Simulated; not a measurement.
# BAs (100): what the settings of a slab run do

Aim: change the settings of a slab run of BAs (100), some on purpose to poor values, and see what happens to convergence, surface energy and work function.

Method: DFT PBEsol, scalar-relativistic, plane waves, PAW.

2 further runs of the same task are left out: 1 that didn't finish, 1 set aside as unsound or not needed.

## (1) Starting point

The structure is tetragonal, space group P-4m2 (No. 115). Conventional cell: a = 3.371 Å, b = 3.371 Å, c = 24.536 Å, α = 90.00°, β = 90.00°, γ = 90.00°. B (site symmetry 2mm) is surrounded by 2 As at 2.06 Å. As (site symmetry 2mm) has 4 B at 2.06 Å as nearest neighbours. B (site symmetry 2mm) is surrounded by 4 As at 2.06 Å. B (site symmetry -4m2) is surrounded by 4 As at 2.06 Å.

Coordinates:

```
CELL_PARAMETERS angstrom
3.37140 0.00000 0.00000
0.00000 3.37140 0.00000
0.00000 0.00000 24.53575
ATOMIC_POSITIONS crystal
B 0.50000 0.50000 0.30568
As 0.50000 0.00000 0.35426
B 0.00000 0.00000 0.40284
As 0.00000 0.50000 0.45142
B 0.50000 0.50000 0.50000
As 0.50000 0.00000 0.54858
B 0.00000 0.00000 0.59716
As 0.00000 0.50000 0.64574
B 0.50000 0.50000 0.69432
```

It is a (100) slab, 9.5 Å thick as cut, with 15 Å of vacuum; its outer planes are B (top) and B (bottom), with the atoms at the bulk's places. The base run, made before with the input below, converged in 10 cycles: energy -20008.4241 eV, largest force 1.355 eV/Å, work function 5.79 eV.

input.yaml reads:

```yaml
crystal:
  lattice:
    - [3.371397318, 0.0, 0.0]
    - [0.0, 3.371397318, 0.0]
    - [0.0, 0.0, 24.5357516225]
  atoms:
    - { symbol: B, position: [0.5, 0.5, 0.3056763907] }
    - { symbol: As, position: [0.5, 0.0, 0.3542572931] }
    - { symbol: B, position: [0.0, 0.0, 0.4028381954] }
    - { symbol: As, position: [0.0, 0.5, 0.4514190977] }
    - { symbol: B, position: [0.5, 0.5, 0.5] }
    - { symbol: As, position: [0.5, 0.0, 0.5485809023] }
    - { symbol: B, position: [0.0, 0.0, 0.5971618046] }
    - { symbol: As, position: [0.0, 0.5, 0.6457427069] }
    - { symbol: B, position: [0.5, 0.5, 0.6943236093] }
basis:
  ecutwfc: 420
kpoints:
  mp_grid: { grid: [8, 8, 1] }
hamiltonian:
  xc: pbesol
scf:
  occupations: { method: gaussian, width: 0.05 }
output:
  forces: true
  stress: true
  eigenvalues: true
  write_density: true
  write_potential: true
  elf: true
  volumetric_format: npy
efield:
  axis: 3
  dipole_correction: true
  ramp_width: 0.04
```

## (2) Try: no preconditioner, β = 0.7

A dipole layer in the vacuum cancels the field that periodic copies would set up if the slab's two faces differ.

input.yaml, as its differences from that of step 1:

```diff
@@ -23,2 +23,4 @@
   occupations: { method: gaussian, width: 0.05 }
+  mixing: { preconditioner: none, beta: 0.7 }
+  max_iter: 87
 output:
@@ -27,6 +29,2 @@
   eigenvalues: true
-  write_density: true
-  write_potential: true
-  elf: true
-  volumetric_format: npy
 efield:
```

Run with:

```console
> dft run input.yaml --threads 1 --pin off --max-ram 2560MiB --backend cpu --events-out ev --progress --plain --runs-dir out
```

Standard output:

```text
Warning: RAYON_NUM_THREADS=1 ignored (pool sized by the plan → 1); use --threads N
Engine: dft, x86_64-unknown-linux-gnu
Pseudopotentials: kind: paw
Pseudopotential: B, paw, valence charge 3, recommended cutoff 420 eV (normal), B.paw
Pseudopotential: As, paw, valence charge 15, recommended cutoff 420 eV (normal), As.paw
Functional definition: PBEsol
  exchange = pbesol_x
  correlation = pbesol_c
Crystal: 9 atoms, lattice volume = 278.881 Å³
Basis set: ecut = 420 eV, 5425 PW (Γ), exchange–correlation on 48×48×360 points (8 copies of the dense FFT grid, shifted against one another)
Bands: 47, of which v1, the nominal top of the filled ones, is band 38 counted from 1 (37 counted from 0)
Symmetry: 4 space group operations
k-points: 25 of 64
Non-local potential: B, projectors of the file, l = 0: 2, l = 1: 2, l = 2: 1
Non-local potential: As, projectors of the file, l = 0: 2, l = 1: 2, l = 2: 3, l = 3: 1
PAW form: soft (Blöchl's): semilocal exchange-correlation on the pseudo side does not see the compensation charge
PAW frozen core: B, regenerated for the run's functional, and the local potential with it (the file was generated under x = pbe(κ = 0.804, μ = 0.2195149727645171), c = pbe(β = 0.06672455060314922))
PAW frozen core: As, regenerated for the run's functional, and the local potential with it (the file was generated under x = pbe(κ = 0.804, μ = 0.2195149727645171), c = pbe(β = 0.06672455060314922))
PAW one-centre angular grid: B, 110 points (default); XC on 64 Gauss nodes
PAW one-centre angular grid: As, 590 points (default); XC on 64 Gauss nodes
Initial density: superposition of atomic densities (neutral atoms: chi_scale 0, normalization atom), corrected by the library's trained network
Initial wavefunctions: pseudopotential atomic-orbital guess
Functional: x = pbesol(κ = 0.804, μ = 0.12345679012345678), c = pbesol(β = 0.046)
SCF iter   1: F=—  HF=-20008.479728 eV  |F-HF|=—  |Δ(HF+E_count)|=         —  Δρ=5.28e-3  dr2=3.58e-1  ethr=1.77e-3  p=0.000 e·Å  D=1.20e-13 V/Å  ΔV_dip=-0.00 eV  dr2_dipole=3.55e-8  V_vac-E_F(+/−)=5.83/5.83 eV  ⟨swp⟩=7.1  Hψ=4936  notcnv=0  defer=11
efield: sawtooth ramp at fractional position 0.9800 (placed from the atoms, in the widest stretch of the axis that holds none; the zero of the levels goes with the place), width 0.0400; the density the first Hamiltonian is built on has a dipole p = 0.000 e·Å; the dipole correction subtracts the counter field D = 1.20e-13 V/Å, which shifts the + side's vacuum level by -0.00 eV against the − side's; the planar-averaged density in the ramp window peaks in size at 2.4e-5 e/Å³
SCF iter   2: F=—  HF=-20009.380872 eV  |F-HF|=—  |Δ(HF+E_count)|=   9.01e-1  Δρ=1.59e-2  dr2=1.27e1  ethr=4.77e-4  p=0.000 e·Å  D=1.50e-4 V/Å  ΔV_dip=-0.00 eV  dr2_dipole=2.02e-3  V_vac-E_F(+/−)=6.44/6.44 eV  ⟨swp⟩=5.2  Hψ=2592  notcnv=0  defer=80  κ⁻¹=1.0e0(r=1)
SCF iter   3: F=—  HF=-20008.449889 eV  |F-HF|=—  |Δ(HF+E_count)|=   9.31e-1  Δρ=4.34e-3  dr2=1.14e0  ethr=4.77e-4  p=-0.007 e·Å  D=-4.53e-3 V/Å  ΔV_dip=0.11 eV  dr2_dipole=7.92e-1  V_vac-E_F(+/−)=5.73/5.62 eV  ⟨swp⟩=4.2  Hψ=2095  notcnv=0  defer=72  κ⁻¹=3.4e-2(r=2)
SCF iter   4: F=—  HF=-20008.887194 eV  |F-HF|=—  |Δ(HF+E_count)|=   4.37e-1  Δρ=1.92e-2  dr2=3.11e1  ethr=4.77e-4  p=0.061 e·Å  D=3.94e-2 V/Å  ΔV_dip=-0.97 eV  dr2_dipole=2.35e1  V_vac-E_F(+/−)=5.12/6.08 eV  ⟨swp⟩=2.3  Hψ=1474  notcnv=0  defer=73  κ⁻¹=1.4e-3(r=3)
SCF iter   5: F=—  HF=-20008.432853 eV  |F-HF|=—  |Δ(HF+E_count)|=   4.54e-1  Δρ=1.51e-3  dr2=1.14e-1  ethr=4.77e-4  p=0.002 e·Å  D=1.04e-3 V/Å  ΔV_dip=-0.03 eV  dr2_dipole=7.17e-2  V_vac-E_F(+/−)=5.83/5.86 eV  ⟨swp⟩=3.2  Hψ=1508  notcnv=0  defer=73  κ⁻¹=8.8e-5(r=4)
SCF iter   6: F=—  HF=-20008.429715 eV  |F-HF|=—  |Δ(HF+E_count)|=   3.14e-3  Δρ=4.70e-4  dr2=4.86e-3  ethr=1.52e-4  p=0.002 e·Å  D=1.39e-3 V/Å  ΔV_dip=-0.03 eV  dr2_dipole=2.85e-3  V_vac-E_F(+/−)=5.78/5.82 eV  ⟨swp⟩=1.6  Hψ=1405  notcnv=0  defer=71  κ⁻¹=1.4e-5(r=5)
SCF iter   7: F=—  HF=-20008.429688 eV  |F-HF|=—  |Δ(HF+E_count)|=   2.71e-5  Δρ=2.98e-4  dr2=3.33e-3  ethr=6.48e-6  p=-0.001 e·Å  D=-6.79e-4 V/Å  ΔV_dip=0.02 eV  dr2_dipole=8.55e-4  V_vac-E_F(+/−)=5.80/5.78 eV  ⟨swp⟩=2.1  Hψ=1407  notcnv=0  defer=71  κ⁻¹=5.5e-6(r=6)
SCF iter   8: F=—  HF=-20008.429484 eV  |F-HF|=—  |Δ(HF+E_count)|=   2.04e-4  Δρ=1.25e-4  dr2=1.24e-3  ethr=4.43e-6  p=-0.000 e·Å  D=-6.38e-5 V/Å  ΔV_dip=0.00 eV  dr2_dipole=8.74e-4  V_vac-E_F(+/−)=5.79/5.79 eV  ⟨swp⟩=2.0  Hψ=1275  notcnv=0  defer=71  κ⁻¹=5.3e-7(r=7)
SCF iter   9: F=—  HF=-20008.429480 eV  |F-HF|=—  |Δ(HF+E_count)|=   4.15e-6  Δρ=6.47e-5  dr2=3.46e-4  ethr=1.66e-6  p=0.000 e·Å  D=9.39e-5 V/Å  ΔV_dip=-0.00 eV  dr2_dipole=2.61e-4  V_vac-E_F(+/−)=5.79/5.79 eV  ⟨swp⟩=1.0  Hψ=1104  notcnv=0  defer=71  κ⁻¹=1.0e-7(r=8)
SCF iter  10: F=—  HF=-20008.429478 eV  |F-HF|=—  |Δ(HF+E_count)|=   2.41e-6  Δρ=1.04e-5  dr2=6.65e-6  ethr=4.61e-7  p=-0.000 e·Å  D=-1.15e-5 V/Å  ΔV_dip=0.00 eV  dr2_dipole=4.32e-6  V_vac-E_F(+/−)=5.79/5.79 eV  ⟨swp⟩=1.3  Hψ=1113  notcnv=0  defer=71  κ⁻¹=5.2e-9(r=8)
SCF iter  11: F=—  HF=-20008.429549 eV  |F-HF|=—  |Δ(HF+E_count)|=   7.16e-5  Δρ=2.81e-6  dr2=3.27e-7  ethr=8.86e-9  p=-0.000 e·Å  D=-1.17e-6 V/Å  ΔV_dip=0.00 eV  dr2_dipole=1.50e-7  V_vac-E_F(+/−)=5.79/5.79 eV  ⟨swp⟩=1.6  Hψ=1284  notcnv=0  defer=71  κ⁻¹=8.0e-10(r=8)
SCF iter  12: F=—  HF=-20008.429549 eV  |F-HF|=—  |Δ(HF+E_count)|=   2.79e-9  Δρ=1.33e-6  dr2=1.20e-7  ethr=1.33e-10  p=-0.000 e·Å  D=-7.62e-7 V/Å  ΔV_dip=0.00 eV  dr2_dipole=8.32e-8  V_vac-E_F(+/−)=5.79/5.79 eV  ⟨swp⟩=14.0  Hψ=4991  notcnv=0  κ⁻¹=8.2e-10(r=8)
SCF iter  13: F=-20008.429549 eV  HF=-20008.429549 eV  |F-HF|=2.24e-8  |Δ(HF+E_count)|=   3.35e-9  Δρ=4.94e-7  dr2=1.37e-8  ethr=1.33e-10  p=-0.000 e·Å  D=-1.35e-8 V/Å  ΔV_dip=0.00 eV  dr2_dipole=8.98e-9  V_vac-E_F(+/−)=5.79/5.79 eV  ⟨swp⟩=3.4  Hψ=3185  notcnv=0
SCF 1 converged in 13 iterations: F = -20008.429549 eV  dr2 = 1.37e-8
SCF converged after 13 iterations
Stability not checked: this state was not tested for a lower state beside it, because the mixer in use, unlike msr1, does not test its closes by its own steps (another_mixer; see scf.mixing.algorithm and scf.lower_state_search)
Free energy (F): -20008.429549 eV
Harris-Foulkes:  -20008.429549 eV  (|F-HF|=2.24e-8)
Internal energy: -20008.418721 eV  (E = F + TS)
E sigma→0 (E₀):  -20008.424135 eV
Entropy (-TS):   -0.010828 eV (-1.203 meV/atom)
Fermi energy:    1.288073 eV
Dipole field:    D = -0.000108 V/Å  (p = -0.000166 e·Å, saw-weighted, corrected)
Work function:   Φ+ = 5.7882 eV   Φ− = 5.7855 eV
Levels:          The Fermi level and band energies are counted from a zero that moves with the ramp; work functions are not
--- Per-component energies (eV) ---
  E_band       = -1559.447152
  E_kinetic    = 636.801249
  E_local      = -72430.738437  (includes V_loc(G=0)·N_el)
  E_nonlocal   = -2606.310265
  E_hartree    = 36218.374800
  E_xc         = -466.368188
  E_vxc        = -497.069401  (∫ρ·V_xc dr)
  E_paw        = -7555.059609  (= ΣΔE_a)
  E_vpaw       = 901.114544  (= ΣTr[D̂ρ^β])
  E_aug_tail   = 0.000026  (compensation charges beyond the density's cutoff)
  E_efield     = 0.000000  (sawtooth field / dipole correction)
  E_vefield    = 0.000000  (∫n·V_field dr)
  E_ewald      = 26190.942433
  E_core_change = 3.939269  (= ΣΔE_core)
  E_smearing   = -0.010828  (= −TS)
  E_closure    = -0.000000  (closes the sum)
  Σ components = -20008.429549   (vs F -20008.429549, Δ=0.00e0)
--- Forces (eV/Å), atoms counted from 1 ---
  atom   1  B      0.00000000     0.00000000     1.30898788
  atom   2  As    -0.00000000     0.00000000    -1.35530893
  atom   3  B      0.00000000     0.00000000     0.17123148
  atom   4  As    -0.00000000     0.00000000    -0.17943469
  atom   5  B     -0.00000000     0.00000000    -0.00000482
  atom   6  As     0.00000000     0.00000000     0.17943225
  atom   7  B     -0.00000000     0.00000000    -0.17122608
  atom   8  As     0.00000000     0.00000000     1.35530947
  atom   9  B     -0.00000000     0.00000000    -1.30897588
  max |Σ_I F_I| component: 1.07e-5 eV/Å
--- Stress (GPa, compression-positive) ---
       -1.098119       0.000000      -0.000000
        0.000000      -1.098141       0.000000
       -0.000000       0.000000      -1.825757
  P = ⅓ Tr σ = -1.3407 GPa (-13.407 kbar)
--- Band table (eV; the first three rows and the last of 25) ---
  k-point 0: bands = ["-34.7510", "-34.7484", "-34.7452", "-34.7452", "-34.7370", "-34.7370", "-34.7313", "-34.7282", "-34.7211", "-34.7180", "-34.5548", "-34.5547", "-34.5491", "-34.5491", "-34.5278", "-34.5278", "-34.5179", "-34.5179", "-34.4980", "-34.4979", "-14.1064", "-13.2855", "-12.1183", "-10.8415", "-6.8633", "-5.2332", "-3.1160", "-2.7399", "-2.7399", "-1.9117", "-1.9117", "-0.8931", "-0.7293", "-0.7293", "0.5595", "0.5595", "1.2743", "1.7164", "2.4974", "2.5292", "3.3947", "3.4230", "3.5940", "3.5940", "4.4173", "4.8656", "5.8417"]
  k-point 1: bands = ["-34.7497", "-34.7472", "-34.7453", "-34.7449", "-34.7378", "-34.7374", "-34.7307", "-34.7278", "-34.7213", "-34.7185", "-34.5553", "-34.5547", "-34.5490", "-34.5475", "-34.5283", "-34.5278", "-34.5176", "-34.5161", "-34.4984", "-34.4983", "-13.9366", "-13.1253", "-11.9806", "-10.7553", "-6.7840", "-5.3653", "-3.8346", "-3.3719", "-2.5933", "-2.4716", "-1.8952", "-1.7875", "-0.8641", "-0.6532", "-0.2455", "0.5325", "1.4355", "1.4972", "2.8551", "3.2146", "3.4658", "3.6873", "4.1515", "4.3193", "4.8793", "5.3513", "5.6791"]
  k-point 2: bands = ["-34.7469", "-34.7454", "-34.7445", "-34.7440", "-34.7397", "-34.7383", "-34.7287", "-34.7265", "-34.7218", "-34.7197", "-34.5564", "-34.5546", "-34.5489", "-34.5438", "-34.5294", "-34.5277", "-34.5169", "-34.5117", "-34.4994", "-34.4994", "-13.4372", "-12.6632", "-11.6119", "-10.6129", "-6.7518", "-6.0852", "-5.1893", "-4.2798", "-3.6293", "-2.8274", "-2.1710", "-1.7585", "-1.4446", "-0.7233", "-0.4799", "0.3841", "1.0419", "1.4062", "2.6173", "3.3893", "3.9298", "4.1954", "4.6229", "4.8433", "5.8376", "6.0526", "6.2005"]
  k-point 24: bands = ["-34.7503", "-34.7482", "-34.7393", "-34.7375", "-34.7308", "-34.7307", "-34.7276", "-34.7276", "-34.7218", "-34.7218", "-34.5573", "-34.5572", "-34.5390", "-34.5390", "-34.5305", "-34.5304", "-34.5040", "-34.5040", "-34.5029", "-34.5029", "-10.1027", "-10.1027", "-9.7825", "-9.7825", "-7.2802", "-7.2777", "-7.0128", "-5.8338", "-5.6943", "-3.9699", "-3.7772", "-3.7772", "-3.7052", "-3.2464", "-2.9448", "-2.9448", "0.8891", "0.8891", "1.0180", "1.3114", "3.3666", "3.8234", "3.8234", "4.0571", "5.5853", "5.9180", "6.2562"]
```

Wall time 68 s (1 thread of Intel Xeon at 2.50GHz (Skylake/Cascade Lake), shared host); peak memory 0.57 GiB.

Read from this run: work function 5.79 eV.

(Part 1 of 4 ends here.)
